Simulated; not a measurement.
# B₂H₄S₂: one molecule under many settings

Aim: run B₂H₄S₂ under a spread of inputs, and see what each costs and gives.

Program: an electronic-structure code, Gaussian basis. Level of theory: the settings change from run to run. These are calculated values, not measurements.

## 1. The geometry

An earlier PBE0-D4 in a triple-zeta def2 set relaxation fixed the geometry.

SMILES `BSBS`, 8 atoms, charge 0, spin multiplicity 1.

Atoms are counted from 1 here; the program's logs count them from 0.

Bond lengths: B1–S2 1.784 Å, B1–H5 1.191 Å, B1–H6 1.192 Å, S2–B3 1.815 Å, B3–S4 1.780 Å, B3–H7 1.189 Å, S4–H8 1.343 Å. Angles: S2–B1–H5 120.7°, S2–B1–H6 116.5°, H5–B1–H6 122.8°, B1–S2–B3 102.6°, S2–B3–S4 117.5°, S2–B3–H7 120.8°, S4–B3–H7 121.6°, B3–S4–H8 96.8°.

## 2. revPBE0/def2-TZVPP

in.yaml reads:

```yaml
crystal:
  periodic: [false, false, false]
  atoms:
    - {symbol: B, position_ang: [-0.346068, 1.761916, -0.711410]}
    - {symbol: S, position_ang: [-0.302453, 0.914303, 0.857663]}
    - {symbol: B, position_ang: [0.158429, -0.775839, 0.382141]}
    - {symbol: S, position_ang: [0.316335, -1.981910, 1.681771]}
    - {symbol: H, position_ang: [-0.100173, 1.182691, -1.722072]}
    - {symbol: H, position_ang: [-0.630726, 2.918993, -0.683831]}
    - {symbol: H, position_ang: [0.346089, -1.058537, -0.756978]}
    - {symbol: H, position_ang: [0.650668, -3.018816, 0.896816]}
basis:
  gaussian: {orbitals: def2-TZVPP}
hamiltonian: {xc: {name: revPBE0}}
```

On the command line:

```bash
$ dft run in.yaml --threads 2 --pin off --events-out ev --progress --plain --max-ram 4352MiB
```

The log of the run:

```text
Functional definition: revPBE0
  name "revPBE0"
  cite "Zhang & Yang, Phys. Rev. Lett. 80, 890 (1998) doi:10.1103/PhysRevLett.80.890"
  cite "Adamo & Barone, J. Chem. Phys. 110, 6158 (1999) doi:10.1063/1.478522"
  cite "Perdew, Burke & Ernzerhof, Phys. Rev. Lett. 77, 3865 (1996) doi:10.1103/PhysRevLett.77.3865"
  parameter a = 0.25
  parameter kappa = 1.245
  parameter beta = 0.06672455060314922
  exchange = (1 - a)*pbe_x(kappa = kappa, mu = beta*pi^2/3) + a*exact_x
  correlation = pbe_c(beta = beta)
1204 factors; their error is unknown
mean field evaluation 1: about -23085.1784 eV, gradient 2.5e1 eV
mean field evaluation 2: about -23085.1137 eV, gradient 2.7e1 eV
mean field evaluation 4: about -23087.1775 eV, gradient 1.3e0 eV
mean field evaluation 8: about -23087.1832 eV, gradient 3.6e-2 eV
mean field evaluation 16: about -23087.1968 eV, gradient 1.6e-5 eV
mean field -23087.19680331 eV, -848.4388334576 hartree, gradient 1.6e-5 eV, S^2 0.000000; 0 other end points of the search recorded, 0 dependent functions left out
reference -23087.19684209 eV, -848.4388348829 hartree; 23, 23 occupied and 179, 179 virtual orbitals, 1204 factors
Total energy: -23087.19684209 eV, -848.4388348829 hartree
```

Run time: 2.5 s. Hardware: 2 threads of Intel Xeon Platinum 8124M at 3.00GHz, shared host.

## 3. r2SCAN/def2-mTZVP

This run has charge +1, multiplicity 2, rVV10 dispersion.

in.yaml: that of step 2 with these lines changed.

```diff
@@ -12,3 +12,5 @@
 basis:
-  gaussian: {orbitals: def2-TZVPP}
-hamiltonian: {xc: {name: revPBE0}}
+  gaussian: {orbitals: def2-mTZVP}
+total_charge: 1
+magnetization: {spin_polarized: true, initial_magnetization: 1}
+hamiltonian: {xc: {name: r2SCAN}, dispersion: rvv10}
```

The command is unchanged.

The log of the run, shortened:

```text
Functional definition: r2SCAN+rVV10
  name "r2SCAN+rVV10"
  cite "Furness, Kaplan, Ning, Perdew & Sun, J. Phys. Chem. Lett. 11, 8208 (2020) doi:10.1021/acs.jpclett.0c02405"
  cite "Furness, Kaplan, Ning, Perdew & Sun, J. Phys. Chem. Lett. 11, 9248 (2020) doi:10.1021/acs.jpclett.0c03077"
  cite "Vydrov & Van Voorhis, J. Chem. Phys. 133, 244103 (2010) doi:10.1063/1.3521275"
  cite "Sabatini, Gorni & de Gironcoli, Phys. Rev. B 87, 041108(R) (2013) doi:10.1103/PhysRevB.87.041108"
  cite "Ning et al., Phys. Rev. B 106, 075422 (2022) doi:10.1103/PhysRevB.106.075422"
  parent "r2scan"
[...]
976 factors; their error is unknown
[...]
mean field -23076.21469135 eV, -848.0352482869 hartree, gradient 1.0e-5 eV, S^2 0.766747; 5 other end points of the search recorded, 0 dependent functions left out
reference -23076.21470639 eV, -848.0352488397 hartree; 23, 22 occupied and 71, 72 virtual orbitals, 976 factors
Total energy: -23076.21470639 eV, -848.0352488397 hartree
```

Wall time 8.5 s (2 threads of Intel Xeon Platinum 8124M at 3.00GHz, shared host).

⟨S²⟩ 0.767.

## 4. r2SCAN50/6-31G*

This run has charge +1, multiplicity 2, restricted open-shell orbitals.

in.yaml: that of step 3 with these lines changed.

```diff
@@ -12,5 +12,5 @@
 basis:
-  gaussian: {orbitals: def2-mTZVP}
+  gaussian: {orbitals: "6-31G*"}
 total_charge: 1
-magnetization: {spin_polarized: true, initial_magnetization: 1}
-hamiltonian: {xc: {name: r2SCAN}, dispersion: rvv10}
+magnetization: {spin_polarized: false, initial_magnetization: 1}
+hamiltonian: {xc: {name: r2SCAN50}}
```

Same command.

The log of the run, shortened:

```text
Functional definition: r2SCAN50
  name "r2SCAN50"
  cite "Bursch, Neugebauer, Ehlert & Grimme, J. Chem. Phys. 156, 134105 (2022) doi:10.1063/5.0086040"
  cite "Furness, Kaplan, Ning, Perdew & Sun, J. Phys. Chem. Lett. 11, 8208 (2020) doi:10.1021/acs.jpclett.0c02405"
  cite "Furness, Kaplan, Ning, Perdew & Sun, J. Phys. Chem. Lett. 11, 9248 (2020) doi:10.1021/acs.jpclett.0c03077"
  parent r2scan
[...]
744 factors; integrals over basis functions are off by at most 7.4e-4 eV
[...]
mean field -23075.77832328 eV, -848.0192120561 hartree, gradient 1.3e-5 eV, S^2 0.750000; 4 other end points of the search recorded, 0 dependent functions left out
reference -23075.77832869 eV, -848.0192122549 hartree; 23, 22 occupied and 53, 54 virtual orbitals, 744 factors
Total energy: -23075.77832869 eV, -848.0192122549 hartree
```

Wall time 4.5 s (2 threads of Intel Xeon Platinum 8124M at 3.00GHz, shared host).

## 5. wB97X/def2-TZVPP

This run has multiplicity 3, atoms shaken by 0.03 Å, relativity set to scalar, high accuracy.

in.yaml reads:

```yaml
crystal:
  periodic: [false, false, false]
  atoms:
    - {symbol: B, position_ang: [-0.321364, 1.768845, -0.653442]}
    - {symbol: S, position_ang: [-0.283368, 0.870314, 0.817492]}
    - {symbol: B, position_ang: [0.186910, -0.776375, 0.382286]}
    - {symbol: S, position_ang: [0.331948, -1.995437, 1.715111]}
    - {symbol: H, position_ang: [-0.075678, 1.215288, -1.685428]}
    - {symbol: H, position_ang: [-0.600739, 2.973068, -0.646976]}
    - {symbol: H, position_ang: [0.318231, -1.102118, -0.760847]}
    - {symbol: H, position_ang: [0.594712, -3.005602, 0.829793]}
basis:
  gaussian: {orbitals: def2-TZVPP}
magnetization: {spin_polarized: true, initial_magnetization: 2}
hamiltonian: {xc: {name: wB97X}, pseudopotentials: {relativity: scalar}}
accuracy: high
```

Same command.

The log of the run, shortened:

```text
Functional definition: wB97X
  name "wB97X"
  cite "Chai & Head-Gordon, J. Chem. Phys. 128, 084106 (2008) doi:10.1063/1.2834918"
  cite "Becke, J. Chem. Phys. 107, 8554 (1997) doi:10.1063/1.475007"
[...]
  # The coefficients of nought are those of the uniform gas.
[...]
      + exact_x_lr(omega)
[...]
      + integral(e_c_pw_opposite_spin*poly(b97_u_opposite, 1, cos1, cos2, cos3, cos4))
3469 factors; integrals over basis functions are off by at most 2.8e-8 eV
489 factors; integrals over basis functions are off by at most 1.9e-9 eV
[...]
mean field -23138.77831331 eV, -850.3344189870 hartree, gradient 2.5e-8 eV, S^2 2.014690; 6 other end points of the search recorded, 0 dependent functions left out
reference -23138.77831064 eV, -850.3344188886 hartree; 24, 22 occupied and 178, 180 virtual orbitals, 3469 factors
Total energy: -23138.77831064 eV, -850.3344188886 hartree
Relativity: scalar
```

Wall time 77 s (2 threads of Intel Xeon Platinum 8124M at 3.00GHz, shared host); peak memory 1.9 GiB.

⟨S²⟩ 2.015.

## 6. CAM-B3LYP/cc-pVDZ

This run has multiplicity 3, high accuracy.

in.yaml reads:

```yaml
crystal:
  periodic: [false, false, false]
  atoms:
    - {symbol: B, position_ang: [-0.346068, 1.761916, -0.711410]}
    - {symbol: S, position_ang: [-0.302453, 0.914303, 0.857663]}
    - {symbol: B, position_ang: [0.158429, -0.775839, 0.382141]}
    - {symbol: S, position_ang: [0.316335, -1.981910, 1.681771]}
    - {symbol: H, position_ang: [-0.100173, 1.182691, -1.722072]}
    - {symbol: H, position_ang: [-0.630726, 2.918993, -0.683831]}
    - {symbol: H, position_ang: [0.346089, -1.058537, -0.756978]}
    - {symbol: H, position_ang: [0.650668, -3.018816, 0.896816]}
basis:
  gaussian: {orbitals: cc-pVDZ}
magnetization: {spin_polarized: true, initial_magnetization: 2}
hamiltonian: {xc: {name: CAM-B3LYP}}
accuracy: high
output: {forces: true}
```

Launched as before.

The log of the run, shortened:

```text
Functional definition: CAM-B3LYP
  name "CAM-B3LYP"
  cite "Yanai, Tew & Handy, Chem. Phys. Lett. 393, 51 (2004) doi:10.1016/j.cplett.2004.06.011"
  cite "Iikura, Tsuneda, Yanai & Hirao, J. Chem. Phys. 115, 3540 (2001) doi:10.1063/1.1383587"
  cite "Becke, Phys. Rev. A 38, 3098 (1988) doi:10.1103/PhysRevA.38.3098"
  cite "Lee, Yang & Parr, Phys. Rev. B 37, 785 (1988) doi:10.1103/PhysRevB.37.785"
  cite "Vosko, Wilk & Nusair, Can. J. Phys. 58, 1200 (1980) doi:10.1139/p80-159"
[...]
  # Exact exchange under (alpha + beta erf(omega r))/r, Becke's under what is left of 1/r.
[...]
1964 factors; integrals over basis functions are off by at most 4.4e-9 eV
456 factors; integrals over basis functions are off by at most 2.2e-9 eV
[...]
mean field -23084.72580127 eV, -848.3480258074 hartree, gradient 7.5e-8 eV, S^2 2.005570; 6 other end points of the search recorded, 0 dependent functions left out
[...]
reference -23084.72582103 eV, -848.3480265339 hartree; 24, 22 occupied and 60, 62 virtual orbitals, 1964 factors
Total energy: -23084.72582103 eV, -848.3480265339 hartree
Atom 0 at    -0.346068     1.761916    -0.711410 Å, force    -0.198088     1.320824    -1.192852 eV/Å
Atom 1 at    -0.302453     0.914303     0.857663 Å, force     0.269016    -1.418418     0.732619 eV/Å
Atom 2 at     0.158429    -0.775839     0.382141 Å, force    -0.170352     1.046307    -0.800549 eV/Å
Atom 3 at     0.316335    -1.981910     1.681771 Å, force    -0.004284    -0.606558     1.454469 eV/Å
Atom 4 at    -0.100173     1.182691    -1.722072 Å, force     0.052170    -0.183671    -0.071959 eV/Å
Atom 5 at    -0.630726     2.918993    -0.683831 Å, force    -0.059925     0.192263     0.128853 eV/Å
Atom 6 at     0.346089    -1.058537    -0.756978 Å, force     0.020870    -0.046278    -0.093712 eV/Å
Atom 7 at     0.650668    -3.018816     0.896816 Å, force     0.090593    -0.304469    -0.156868 eV/Å
Dipole moment:     0.105908    -0.594205     0.372758 e Å
```

Wall time 18 s (2 threads of Intel Xeon Platinum 8124M at 3.00GHz, shared host); peak memory 0.51 GiB.

Largest force 1.791 eV/Å, dipole 3.41 D, ⟨S²⟩ 2.006.

## 7. B3LYP5/aug-pcseg-2

Options: charge +1, multiplicity 2, atoms shaken by 0.08 Å.

in.yaml reads:

```yaml
crystal:
  periodic: [false, false, false]
  atoms:
    - {symbol: B, position_ang: [-0.105979, 1.821229, -0.625524]}
    - {symbol: S, position_ang: [-0.324836, 1.043284, 0.903329]}
    - {symbol: B, position_ang: [0.142846, -0.794915, 0.313419]}
    - {symbol: S, position_ang: [0.399302, -1.940222, 1.575306]}
    - {symbol: H, position_ang: [-0.063349, 1.311470, -1.709305]}
    - {symbol: H, position_ang: [-0.637968, 2.840551, -0.624712]}
    - {symbol: H, position_ang: [0.314242, -1.145806, -0.693228]}
    - {symbol: H, position_ang: [0.593912, -3.045609, 0.796855]}
basis:
  gaussian: {orbitals: aug-pcseg-2}
total_charge: 1
magnetization: {spin_polarized: true, initial_magnetization: 1}
hamiltonian: {xc: {name: B3LYP5}}
output: {forces: true}
```

The command is unchanged.

The log of the run, shortened:

```text
Functional definition: B3LYP5
  name "B3LYP5"
  cite "Stephens, Devlin, Chabalowski & Frisch, J. Phys. Chem. 98, 11623 (1994) doi:10.1021/j100096a001"
  cite "Becke, Phys. Rev. A 38, 3098 (1988) doi:10.1103/PhysRevA.38.3098"
  cite "Lee, Yang & Parr, Phys. Rev. B 37, 785 (1988) doi:10.1103/PhysRevB.37.785"
  cite "Vosko, Wilk & Nusair, Can. J. Phys. 58, 1200 (1980) doi:10.1139/p80-159"
[...]
1302 factors; their error is unknown
[...]
mean field -23077.46961214 eV, -848.0813657754 hartree, gradient 5.6e-6 eV, S^2 0.764764; 3 other end points of the search recorded, 0 dependent functions left out
[...]
reference -23077.46990920 eV, -848.0813766920 hartree; 23, 22 occupied and 261, 262 virtual orbitals, 1302 factors
Total energy: -23077.46990920 eV, -848.0813766920 hartree
Atom 0 at    -0.105979     1.821229    -0.625524 Å, force    -1.248098     0.729176    -3.241451 eV/Å
Atom 1 at    -0.324836     1.043284     0.903329 Å, force     1.073873    -3.393911     1.702025 eV/Å
Atom 2 at     0.142846    -0.794915     0.313419 Å, force    -1.181638     2.821406     2.409281 eV/Å
Atom 3 at     0.399302    -1.940222     1.575306 Å, force     0.028324    -1.308642     1.609312 eV/Å
Atom 4 at    -0.063349     1.311470    -1.709305 Å, force     0.948847    -0.091014     0.538533 eV/Å
Atom 5 at    -0.637968     2.840551    -0.624712 Å, force    -0.018185     1.231754     0.097390 eV/Å
Atom 6 at     0.314242    -1.145806    -0.693228 Å, force     0.261939    -0.289520    -3.251736 eV/Å
Atom 7 at     0.593912    -3.045609     0.796855 Å, force     0.134939     0.300751     0.136646 eV/Å
Dipole moment:     0.113545    -0.233850    -0.188828 e Å
```

Run time: 29 s. Hardware: 2 threads of Intel Xeon Platinum 8124M at 3.00GHz, shared host; peak memory 1.1 GiB.

Largest force 3.946 eV/Å, ⟨S²⟩ 0.765.

## 8. BHLYP/cc-pVTZ

in.yaml reads:

```yaml
crystal:
  periodic: [false, false, false]
  atoms:
    - {symbol: B, position_ang: [-0.346068, 1.761916, -0.711410]}
    - {symbol: S, position_ang: [-0.302453, 0.914303, 0.857663]}
    - {symbol: B, position_ang: [0.158429, -0.775839, 0.382141]}
    - {symbol: S, position_ang: [0.316335, -1.981910, 1.681771]}
    - {symbol: H, position_ang: [-0.100173, 1.182691, -1.722072]}
    - {symbol: H, position_ang: [-0.630726, 2.918993, -0.683831]}
    - {symbol: H, position_ang: [0.346089, -1.058537, -0.756978]}
    - {symbol: H, position_ang: [0.650668, -3.018816, 0.896816]}
basis:
  gaussian: {orbitals: cc-pVTZ}
hamiltonian: {xc: {name: BHLYP}}
output: {forces: true}
```

Launched as before.

The log of the run, shortened:

```text
Functional definition: BHLYP
  name "BHLYP"
  cite "Becke, J. Chem. Phys. 98, 1372 (1993) doi:10.1063/1.464304"
  cite "Becke, Phys. Rev. A 38, 3098 (1988) doi:10.1103/PhysRevA.38.3098"
  cite "Lee, Yang & Parr, Phys. Rev. B 37, 785 (1988) doi:10.1103/PhysRevB.37.785"
[...]
1378 factors; their error is unknown
[...]
mean field -23090.64279172 eV, -848.5654711958 hartree, gradient 4.7e-5 eV, S^2 0.000000; 0 other end points of the search recorded, 0 dependent functions left out
[...]
reference -23090.64296594 eV, -848.5654775984 hartree; 23, 23 occupied and 161, 161 virtual orbitals, 1378 factors
Total energy: -23090.64296594 eV, -848.5654775984 hartree
Atom 0 at    -0.346068     1.761916    -0.711410 Å, force    -0.026336     0.224542    -0.272519 eV/Å
Atom 1 at    -0.302453     0.914303     0.857663 Å, force     0.007069    -0.022239    -0.016838 eV/Å
Atom 2 at     0.158429    -0.775839     0.382141 Å, force     0.033132    -0.021077    -0.267830 eV/Å
Atom 3 at     0.316335    -1.981910     1.681771 Å, force     0.085287    -0.280343    -0.162268 eV/Å
Atom 4 at    -0.100173     1.182691    -1.722072 Å, force    -0.069515     0.176623     0.256287 eV/Å
Atom 5 at    -0.630726     2.918993    -0.683831 Å, force     0.076898    -0.297401    -0.043375 eV/Å
Atom 6 at     0.346089    -1.058537    -0.756978 Å, force    -0.051497     0.071326     0.325944 eV/Å
Atom 7 at     0.650668    -3.018816     0.896816 Å, force    -0.055038     0.148569     0.180598 eV/Å
Dipole moment:     0.075815    -0.229282    -0.191936 e Å
```

It took 3.7 s on 2 threads of Intel Xeon Platinum 8124M at 3.00GHz, shared host; peak memory 0.47 GiB.

Largest force 0.354 eV/Å, dipole 1.48 D.

## 9. wB97X-V/x2c-TZVPPall

This run has unrestricted orbitals.

in.yaml: that of step 8 with these lines changed.

```diff
@@ -12,4 +12,5 @@
 basis:
-  gaussian: {orbitals: cc-pVTZ}
-hamiltonian: {xc: {name: BHLYP}}
+  gaussian: {orbitals: x2c-TZVPPall}
+magnetization: {spin_polarized: true, initial_magnetization: 0}
+hamiltonian: {xc: {name: wB97X-V}}
 output: {forces: true}
```

Same command.

The log of the run, shortened:

```text
Functional definition: wB97X-V
  name "wB97X-V"
  cite "Mardirossian & Head-Gordon, Phys. Chem. Chem. Phys. 16, 9904 (2014) doi:10.1039/C3CP54374A"
  cite "Becke, J. Chem. Phys. 107, 8554 (1997) doi:10.1063/1.475007"
  cite "Vydrov & Van Voorhis, J. Chem. Phys. 133, 244103 (2010) doi:10.1063/1.3521275"
[...]
      + integral(e_c_pw_opposite_spin*poly(b97_u_opposite, cos0, cos1)) + vv10(b, c)
1184 factors; their error is unknown
264 factors; integrals over basis functions are off by at most 1.2e-5 eV
[...]
mean field -23147.36630337 eV, -850.6500218003 hartree, gradient 7.7e-5 eV, S^2 0.000000; 0 other end points of the search recorded, 0 dependent functions left out
[...]
reference -23147.36630126 eV, -850.6500217230 hartree; 23, 23 occupied and 179, 179 virtual orbitals, 1184 factors
Total energy: -23147.36630126 eV, -850.6500217230 hartree
Relativity: scalar
Atom 0 at    -0.346068     1.761916    -0.711410 Å, force    -0.006613     0.048535    -0.049448 eV/Å
Atom 1 at    -0.302453     0.914303     0.857663 Å, force    -0.018895     0.041986     0.082633 eV/Å
Atom 2 at     0.158429    -0.775839     0.382141 Å, force     0.008510    -0.011674    -0.054089 eV/Å
Atom 3 at     0.316335    -1.981910     1.681771 Å, force     0.040174    -0.156415    -0.019071 eV/Å
Atom 4 at    -0.100173     1.182691    -1.722072 Å, force    -0.001106     0.008387    -0.008236 eV/Å
Atom 5 at    -0.630726     2.918993    -0.683831 Å, force     0.001308     0.003528    -0.021224 eV/Å
Atom 6 at     0.346089    -1.058537    -0.756978 Å, force     0.001374    -0.005894    -0.000590 eV/Å
Atom 7 at     0.650668    -3.018816     0.896816 Å, force    -0.024751     0.071547     0.070024 eV/Å
Dipole moment:     0.076226    -0.239629    -0.171689 e Å
```

It took 14 s on 2 threads of Intel Xeon Platinum 8124M at 3.00GHz, shared host; peak memory 0.77 GiB.

Largest force 0.163 eV/Å, dipole 1.46 D, ⟨S²⟩ 0.000.

## 10. B97/x2c-TZVPPall

Options: atoms shaken by 0.15 Å, finite nuclei, high accuracy, the search for lower states set to full.

in.yaml reads:

```yaml
crystal:
  periodic: [false, false, false]
  atoms:
    - {symbol: B, position_ang: [-0.256541, 1.985052, -0.727057]}
    - {symbol: S, position_ang: [-0.291481, 0.668568, 0.793612]}
    - {symbol: B, position_ang: [0.112798, -0.707436, 0.389402]}
    - {symbol: S, position_ang: [0.117947, -2.339908, 1.577329]}
    - {symbol: H, position_ang: [-0.165276, 1.593701, -1.664260]}
    - {symbol: H, position_ang: [-0.455665, 2.930170, -0.688354]}
    - {symbol: H, position_ang: [0.309169, -1.004646, -0.851483]}
    - {symbol: H, position_ang: [0.705619, -2.957800, 0.933122]}
basis:
  gaussian: {orbitals: x2c-TZVPPall, nuclear_model: gaussian}
hamiltonian: {xc: {name: B97}}
accuracy: high
scf: {lower_state_search: full}
```

Launched as before.

The log of the run, shortened:

```text
Functional definition: B97
  name "B97"
  cite "Becke, J. Chem. Phys. 107, 8554 (1997) doi:10.1063/1.475007"
[...]
      + integral(e_c_pw_opposite_spin*poly(b97_u_opposite, cos0, cos1, cos2))
3388 factors; integrals over basis functions are off by at most 3.7e-8 eV
[...]
mean field -23142.07479091 eV, -850.4555623044 hartree, gradient 2.5e-8 eV, S^2 0.000000; 0 other end points of the search recorded, 0 dependent functions left out
reference -23142.07479338 eV, -850.4555623949 hartree; 23, 23 occupied and 179, 179 virtual orbitals, 3388 factors
Total energy: -23142.07479338 eV, -850.4555623949 hartree
Relativity: scalar
```

Wall time 28 s (2 threads of Intel Xeon Platinum 8124M at 3.00GHz, shared host); peak memory 1.2 GiB.

## 11. All runs side by side

| level | charge | multiplicity | geometry | functions | energy (eV) | time |
| --- | --- | --- | --- | --- | --- | --- |
| revPBE0/def2-TZVPP | 0 | 1 | relaxed | 202 | -23087.197 | 2.5 s |
| r2SCAN/def2-mTZVP | 1 | 2 | relaxed | 94 | -23076.215 | 8.5 s |
| r2SCAN50/6-31G* | 1 | 2 | relaxed | 76 | -23075.778 | 4.5 s |
| wB97X/def2-TZVPP | 0 | 3 | shaken | 202 | -23138.778 | 77 s |
| CAM-B3LYP/cc-pVDZ | 0 | 3 | relaxed | 84 | -23084.726 | 18 s |
| B3LYP5/aug-pcseg-2 | 1 | 2 | shaken | 284 | -23077.470 | 29 s |
| BHLYP/cc-pVTZ | 0 | 1 | relaxed | 184 | -23090.643 | 3.7 s |
| wB97X-V/x2c-TZVPPall | 0 | 1 | relaxed | 202 | -23147.366 | 14 s |
| B97/x2c-TZVPPall | 0 | 1 | shaken | 202 | -23142.075 | 28 s |

## 12. Results

```
                                         quantity                      value
                                             runs                          9
                                         quickest  revPBE0/def2-TZVPP, 2.5 s
                                          slowest     wB97X/def2-TZVPP, 77 s
spread of total energies, same state and geometry                    60.2 eV
                  dipole, same state and geometry             1.46 to 1.48 D
```

**Reading.** Run time spans a factor of 30, from revPBE0/def2-TZVPP to wB97X/def2-TZVPP. The jobs differ in tasks and options as well as level. The totals spread over 60 eV; they can't be compared across methods or bases. Some of these runs are scalar-relativistic and others not, which shifts the totals of all-electron atoms past neon by eV; core potentials, where a basis has them, take the core out of the total altogether. At the PBE0-D4/def2-TZVP geometry and in the same state, runs without warnings or point charges leave forces up to 0.35 eV/Å (BHLYP/cc-pVTZ).
